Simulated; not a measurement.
# Cs: alloying with Li, part 3 of 4

Do Cs and Li mix on the Cs sites of Cs? Both end members and a few ordered cells of 3 atoms are relaxed.

DFT PBE, scalar-relativistic, plane waves, PAW. The steps go on from the part before.

## Step 12: x = 0.333: Li on atoms 2

The input, input.yaml:

```yaml
crystal:
  lattice:
    - [5.252283322, 0.0, 0.0]
    - [0.0, 5.252283322, 0.0]
    - [-2.626141661, -2.626141661, 7.878424983]
  atoms:
    - { symbol: Cs, position: [0.0, 0.0, 0.0] }
    - { symbol: Li, position: [0.3333333333, 0.3333333333, 0.6666666667] }
    - { symbol: Cs, position: [0.6666666667, 0.6666666667, 0.3333333333] }
basis:
  ecutwfc: 420
kpoints:
  mp_grid: { grid: [10, 10, 10] }
hamiltonian:
  xc: pbe
scf:
  occupations: { method: gaussian, width: 0.1 }
output:
  forces: true
  stress: true
  eigenvalues: true
  write_density: true
  write_potential: true
  elf: true
  volumetric_format: npy
relax:
  adjacent_minimum: "off"
  f_tol: 0.015
  max_steps: 60
  cell: { stress_tol: 0.15 }
```

On the command line:

```console
$ dft run input.yaml --threads 1 --pin off --max-ram 2560MiB --backend cpu --events-out ev --progress --plain --runs-dir out
```

Output:

```text
Warning: RAYON_NUM_THREADS=1 ignored (pool sized by the plan → 1); use --threads N
Engine: dft, x86_64-unknown-linux-gnu
Pseudopotentials: kind: paw
Pseudopotential: Cs, paw, valence charge 9, recommended cutoff 420 eV (normal), Cs.paw
Pseudopotential: Li, paw, valence charge 3, recommended cutoff 420 eV (normal), Li.paw
Functional definition: PBE
  parameter kappa = 0.804
  parameter beta = 0.06672455060314922
  exchange = pbe_x(kappa = kappa, mu = beta*pi^2/3)
  correlation = pbe_c(beta = beta)
Crystal: 3 atoms, lattice volume = 217.338 Å³
Basis set: ecut = 420 eV, 4227 PW (Γ), exchange–correlation on 72×72×120 points (8 copies of the dense FFT grid, shifted against one another)
Bands: 15, of which v1, the nominal top of the filled ones, is band 11 counted from 1 (10 counted from 0)
Symmetry: 16 space group operations
Space group: I4/mmm (ITA 139), of the structure as read, at distance tolerance 6.0e-5 Å
k-points: 102 of 1000
Non-local potential: Cs, projectors of the file, l = 0: 3, l = 1: 2, l = 2: 2, l = 3: 2
Non-local potential: Li, projectors of the file, l = 0: 3, l = 1: 2, l = 2: 1
PAW form: soft (Blöchl's): semilocal exchange-correlation on the pseudo side does not see the compensation charge
PAW one-centre angular grid: Cs, 194 points (default); XC on 64 Gauss nodes
PAW one-centre angular grid: Li, 110 points (default); XC on 64 Gauss nodes
Initial density: superposition of atomic densities (neutral atoms: chi_scale 0, normalization atom), corrected by the library's trained network
Initial wavefunctions: pseudopotential atomic-orbital guess
Functional: x = pbe(κ = 0.804, μ = 0.2195149727645171), c = pbe(β = 0.06672455060314922)
SCF iter   1: F=—  HF=-11545.610555 eV  |F-HF|=—  |Δ(HF+E_count)|=         —  Δρ=1.19e-3  dr2=3.10e-2  ethr=1.77e-3  ⟨swp⟩=6.4  Hψ=9232  notcnv=0
preconditioner: auto → Kerker (q_TF=auto, 1.848 Å⁻¹)  [metal: Δε(μ)=0.017 eV  Ē_g=1.821 eV  σ=0.100 eV  W_gap=0.09  n_scr=24 (ndim 8)  ℏωp=4.4 eV  f_vac=0.000  D(μ)=2.76/eV (n_scr^D=10)]
SCF iter   2: F=—  HF=-11545.608768 eV  |F-HF|=—  |Δ(HF+E_count)|=   1.79e-3  Δρ=8.40e-4  dr2=1.50e-2  ethr=1.48e-4  ⟨swp⟩=1.0  Hψ=2347  notcnv=0
SCF iter   3: F=—  HF=-11545.606357 eV  |F-HF|=—  |Δ(HF+E_count)|=   2.41e-3  Δρ=3.49e-4  dr2=2.47e-3  ethr=7.14e-5  ⟨swp⟩=1.9  Hψ=1632  notcnv=0
SCF iter   4: F=—  HF=-11545.605881 eV  |F-HF|=—  |Δ(HF+E_count)|=   4.76e-4  Δρ=1.17e-4  dr2=4.78e-5  ethr=1.18e-5  ⟨swp⟩=2.0  Hψ=1719  notcnv=0
SCF iter   5: F=—  HF=-11545.605927 eV  |F-HF|=—  |Δ(HF+E_count)|=   4.64e-5  Δρ=4.23e-5  dr2=1.54e-5  ethr=2.27e-7  ⟨swp⟩=2.1  Hψ=2522  notcnv=0
SCF iter   6: F=—  HF=-11545.605925 eV  |F-HF|=—  |Δ(HF+E_count)|=   1.96e-6  Δρ=1.51e-5  dr2=1.57e-6  ethr=7.36e-8  ⟨swp⟩=2.4  Hψ=2121  notcnv=0
SCF iter   7: F=-11545.605925 eV  HF=-11545.605925 eV  |F-HF|=4.71e-9  |Δ(HF+E_count)|=   6.41e-8  Δρ=4.45e-6  dr2=9.24e-8  ethr=4.76e-10  ⟨swp⟩=9.0  Hψ=11871  notcnv=0
SCF 1 converged in 7 iterations: F = -11545.605925 eV  dr2 = 9.24e-8
relax step   1: F+E_penalty+E_count = -11545.60592524 eV  Δ(F+E_penalty+E_count) = +0.000e0 eV  max|allowed force component| = 3.800e-1 eV/Å  Δτ_max = 0.0000 Å  P = +0.177 GPa  Ω = 217.338 Å³  (7 SCF iters, dr2 threshold 1.00e-7 eV, accepted)
[... from here on, the SCF cycles and remarks between the steps are left out ...]
relax step   2: F+E_penalty+E_count = -11545.68108028 eV  Δ(F+E_penalty+E_count) = -7.516e-2 eV  max|allowed force component| = 2.720e-1 eV/Å  Δτ_max = 0.1102 Å  P = +0.157 GPa  Ω = 217.046 Å³  energy of the carried Pulay correction = +7.757e-7 eV  (6 SCF iters, dr2 threshold 3.00e-7 eV, accepted)
relax step   3: F+E_penalty+E_count = -11545.74986902 eV  Δ(F+E_penalty+E_count) = -6.879e-2 eV  max|allowed force component| = 6.752e-2 eV/Å  Δτ_max = 0.1950 Å  P = +0.156 GPa  Ω = 218.468 Å³  energy of the carried Pulay correction = -2.986e-6 eV  (6 SCF iters, dr2 threshold 3.00e-7 eV, accepted)
relax step   4: F+E_penalty+E_count = -11545.75799955 eV  Δ(F+E_penalty+E_count) = -8.131e-3 eV  max|allowed force component| = 7.674e-4 eV/Å  Δτ_max = 0.0688 Å  P = +0.127 GPa  Ω = 222.082 Å³  energy of the carried Pulay correction = -1.244e-5 eV  (5 SCF iters, dr2 threshold 2.85e-7 eV, accepted)
relax step   5: F+E_penalty+E_count = -11545.76226946 eV  Δ(F+E_penalty+E_count) = -4.270e-3 eV  max|allowed force component| = 1.531e-2 eV/Å  Δτ_max = 0.0271 Å  P = +0.070 GPa  Ω = 226.752 Å³  energy of the carried Pulay correction = -2.442e-5 eV  (5 SCF iters, dr2 threshold 1.54e-7 eV, accepted)
relax step   6: F+E_penalty+E_count = -11545.76743939 eV  Δ(F+E_penalty+E_count) = -5.170e-3 eV  max|allowed force component| = 1.191e-2 eV/Å  Δτ_max = 0.0284 Å  P = -0.033 GPa  Ω = 235.615 Å³  energy of the carried Pulay correction = -4.649e-5 eV  (6 SCF iters, dr2 threshold 1.09e-7 eV, accepted)
relax step   7: F+E_penalty+E_count = -11545.76955467 eV  Δ(F+E_penalty+E_count) = -2.115e-3 eV  max|allowed force component| = 1.737e-3 eV/Å  Δτ_max = 0.0090 Å  P = -0.073 GPa  Ω = 239.353 Å³  energy of the carried Pulay correction = -5.554e-5 eV  (8 SCF iters, accepted)
relax step   8: F+E_penalty+E_count = -11545.77310906 eV  Δ(F+E_penalty+E_count) = -3.554e-3 eV  max|allowed force component| = 1.296e-2 eV/Å  Δτ_max = 0.0178 Å  P = -0.112 GPa  Ω = 243.644 Å³  energy of the carried Pulay correction = -6.575e-5 eV  (8 SCF iters, accepted)
relax step   9: F+E_penalty+E_count = -11545.77740241 eV  Δ(F+E_penalty+E_count) = -4.293e-3 eV  max|allowed force component| = 2.166e-2 eV/Å  Δτ_max = 0.0307 Å  P = -0.123 GPa  Ω = 246.027 Å³  energy of the carried Pulay correction = -7.134e-5 eV  (6 SCF iters, dr2 threshold 5.99e-8 eV, accepted)
relax step  10: F+E_penalty+E_count = -11545.78050824 eV  Δ(F+E_penalty+E_count) = -3.106e-3 eV  max|allowed force component| = 1.320e-2 eV/Å  Δτ_max = 0.0257 Å  P = -0.082 GPa  Ω = 243.431 Å³  energy of the carried Pulay correction = -6.525e-5 eV  (7 SCF iters, dr2 threshold 2.93e-8 eV, accepted)
relax step  11: F+E_penalty+E_count = -11545.78221341 eV  Δ(F+E_penalty+E_count) = -1.705e-3 eV  max|allowed force component| = 8.218e-3 eV/Å  Δτ_max = 0.0055 Å  P = -0.009 GPa  Ω = 237.078 Å³  energy of the carried Pulay correction = -5.005e-5 eV  (8 SCF iters, accepted)
relax step  12: F+E_penalty+E_count = -11545.78298879 eV  Δ(F+E_penalty+E_count) = -7.754e-4 eV  max|allowed force component| = 8.212e-3 eV/Å  Δτ_max = 0.0000 Å  P = -0.003 GPa  Ω = 237.078 Å³  stress off target by 9.21e-3 GPa  SCF on the basis re-selected at this cell (its energy is not comparable with the rows above)  (6 SCF iters)
basis re-selected at this cell: Δ(F+E_penalty+E_count) = -7.754e-4 eV, ΔP = +0.006 GPa vs the last step (what re-selecting the basis moved, of the pressure what is left beyond the Pulay correction that the steps carried, after the strain that the cell walked since its last selection, with what the two solves' SCF thresholds leave and, on support functions, any second-order correction that the steps lacked; it is no measure of the basis error at this ecutwfc). The dense FFT grid was sized anew with the basis: this SCF ran on 36×36×72 points, the steps before it on 36×36×60, so part of this shift can come from that change (see relax.cell in the input reference). This SCF's stress stands 9.21e-3 GPa from its target on what of the cell is left free (relax.cell.stress_tol is 1.50e-1 GPa) and its largest allowed force component is 8.21e-3 eV/Å (relax.f_tol is 1.50e-2 eV/Å): within both
SCF converged after 6 iterations
Free energy (F): -11545.782989 eV
Harris-Foulkes:  -11545.782989 eV  (|F-HF|=3.64e-11)
Internal energy: -11545.769732 eV  (E = F + TS)
E sigma→0 (E₀):  -11545.776360 eV
Entropy (-TS):   -0.013257 eV (-4.419 meV/atom)
Fermi energy:    2.233356 eV
--- Per-component energies (eV) ---
  E_band       = -269.361090
  E_kinetic    = 302.213489
  E_local      = -893.002651  (includes V_loc(G=0)·N_el)
  E_nonlocal   = 27.097021
  E_hartree    = 305.040736
  E_xc         = -355.474788
  E_vxc        = -261.617347  (∫ρ·V_xc dr)
  E_paw        = -10154.456604  (= ΣΔE_a)
  E_vpaw       = -54.133177  (= ΣTr[D̂ρ^β])
  E_aug_tail   = 0.000011  (compensation charges beyond the density's cutoff)
  E_ewald      = -777.186945
  E_smearing   = -0.013257  (= −TS)
  E_closure    = -0.000000  (closes the sum)
  Σ components = -11545.782989   (vs F -11545.782989, Δ=0.00e0)
--- Forces (eV/Å), atoms counted from 1 ---
  atom   1  Cs    -0.00000000     0.00000000    -0.00821244
  atom   2  Li    -0.00000000    -0.00000000     0.00000000
  atom   3  Cs    -0.00000000     0.00000000     0.00821244
  max |Σ_I F_I| component: 1.73e-18 eV/Å
--- Stress (GPa, compression-positive) ---
        0.000265       0.000000       0.000000
        0.000000       0.000265       0.000000
        0.000000       0.000000      -0.009213
  P = ⅓ Tr σ = -0.0029 GPa (-0.029 kbar)
--- Band table (eV; the first three rows and the last of 102) ---
  k-point 0: bands = ["-45.5500", "-21.3232", "-21.3149", "-8.2526", "-8.0752", "-8.0740", "-8.0740", "-8.0668", "-8.0668", "0.2975", "1.9883", "2.6248", "3.9418", "4.0581", "4.4821"]
  k-point 1: bands = ["-45.5500", "-21.3230", "-21.3151", "-8.2486", "-8.0795", "-8.0761", "-8.0761", "-8.0647", "-8.0647", "0.3203", "1.8726", "2.7425", "3.8740", "4.1405", "4.4260"]
  k-point 2: bands = ["-45.5500", "-21.3224", "-21.3157", "-8.2371", "-8.0919", "-8.0794", "-8.0794", "-8.0613", "-8.0613", "0.3873", "1.6456", "2.9727", "3.7881", "4.2663", "4.2979"]
  k-point 101: bands = ["-45.5500", "-21.3115", "-21.3068", "-8.2085", "-8.2043", "-8.1836", "-8.1744", "-8.1702", "-8.0838", "2.1627", "2.6891", "2.7782", "2.8026", "3.7802", "3.8186"]
--- Relaxed structure (11 steps of the walk, 11 accepted, 1 SCFs on fresh bases) ---
  F+E_penalty+E_count = -11545.78298879 eV   max|allowed force component| = 8.212e-3 eV/Å   (the final SCF, on the basis selected at the relaxed cell)
  cell:  # Å, volume = 237.0780 Å³
    - [5.120772278559479, -8.412273879336778e-34, 0.0]
    - [5.047364327602068e-34, 5.120772278559479, 0.0]
    - [-2.5603861392797396, -2.5603861392797396, 9.041080847775898]
  atoms:
    - { symbol: Cs, position: [-0.032192077604102864, -0.032192077604102864, -0.06438415520820573] }
    - { symbol: Li, position: [0.33333333333333337, 0.33333333333333337, 0.6666666666666667] }
    - { symbol: Cs, position: [0.6988587442707694, 0.6988587442707694, 0.397717488541539] }
```

Wall time 6 min (1 thread of AMD EPYC 7R43 (Zen 3), shared host); peak memory 0.72 GiB.

The steps of the relaxation:

```
step  energy from step 1 (eV/cell)  largest force component (eV/Å)  pressure (GPa)  volume (Å³)
   1                        0.0000                          0.3800            0.18       217.34
   2                       -0.0752                          0.2720            0.16       217.05
   3                       -0.1439                          0.0675            0.16       218.47
   4                       -0.1521                          0.0008            0.13       222.08
   5                       -0.1563                          0.0153            0.07       226.75
   6                       -0.1615                          0.0119           -0.03       235.62
   7                       -0.1636                          0.0017           -0.07       239.35
   8                       -0.1672                          0.0130           -0.11       243.64
   9                       -0.1715                          0.0217           -0.12       246.03
  10                       -0.1746                          0.0132           -0.08       243.43
  11                       -0.1763                          0.0082           -0.01       237.08
  12                       -0.1771                          0.0082            0.00       237.08
```

Step 1 is the start. Step 12 repeats the geometry before it on a plane-wave basis chosen anew for that cell, so its energy need not be comparable with the rows above.

Lengths and angles in the start's conventional setting:

|  | before | after | change |
| --- | --- | --- | --- |
| a (Å) | 5.252 | 5.121 | -2.5 % |
| b (Å) | 5.252 | 5.121 | -2.5 % |
| c (Å) | 15.757 | 18.082 | +14.8 % |
| volume (Å³/atom) | 72.45 | 79.03 | +9.1 % |
| shortest distance (Å) | 4.549 | 4.362 | -4.1 % |
| space group (0.01 Å) | I4/mmm | I4/mmm | same |

The run keeps the 16 symmetry operations of the start, so it could not have lowered the symmetry.

The maps below are laid out on this run's own conventional cell (a, b, c = 5.121, 5.121, 18.082 Å).

Density in a lattice plane of the grid's cell (edges 5.12 and 18.08 Å, at 0.000 of the third edge), which holds Cs and Li.

Ten even steps from '0' (-0.01 e/Å³) to '9' (4.67 e/Å³):
```
010001
000000
000000
000000
100000
020002
200000
000000
000000
000000
000000
000000
900000
100000
000000
000000
000000
000000
000000
210001
```
Columns run along the first of these edges and rows up along the second, over one cell in 6 and 20 even steps from the bottom left corner. Atoms in the plane (fractional): Cs at (0.00, 0.97), Li at (0.00, 0.33), Cs at (0.00, 0.70).

ELF in the same plane.

Ten even steps from ' ' (0.02) to '@' (0.95):
```
..@@..  ..@@
%%==  ::  ==
    ::++::  
    ..==..  
@@%%  ..  %%
  @@::  ::@@
@@%%      %%
..    ::    
............
++--..  ..--
%%**..  ..**
==%%++::++%%
@@  ##++##  
--..##==##..
%%%%==..==%%
##++..  ..++
==--..  ..--
    ..::..  
++::  ..  ::
**@@..  ..@@
```
Columns run along the first of these edges and rows up along the second, over one cell in 6 and 20 even steps from the bottom left corner. Atoms in the plane (fractional): Cs at (0.00, 0.97), Li at (0.00, 0.33), Cs at (0.00, 0.70).

Both are smooth fields of the valence electrons: close to the nuclei they are not physical.

Maxima of ELF outside the ion cores: 0.86 beside Li, off the lines to its neighbours, 1.6 Å from Li; 0.86 between the atoms, 1.7 Å from Li.

(Continued in part 4 of 4.)
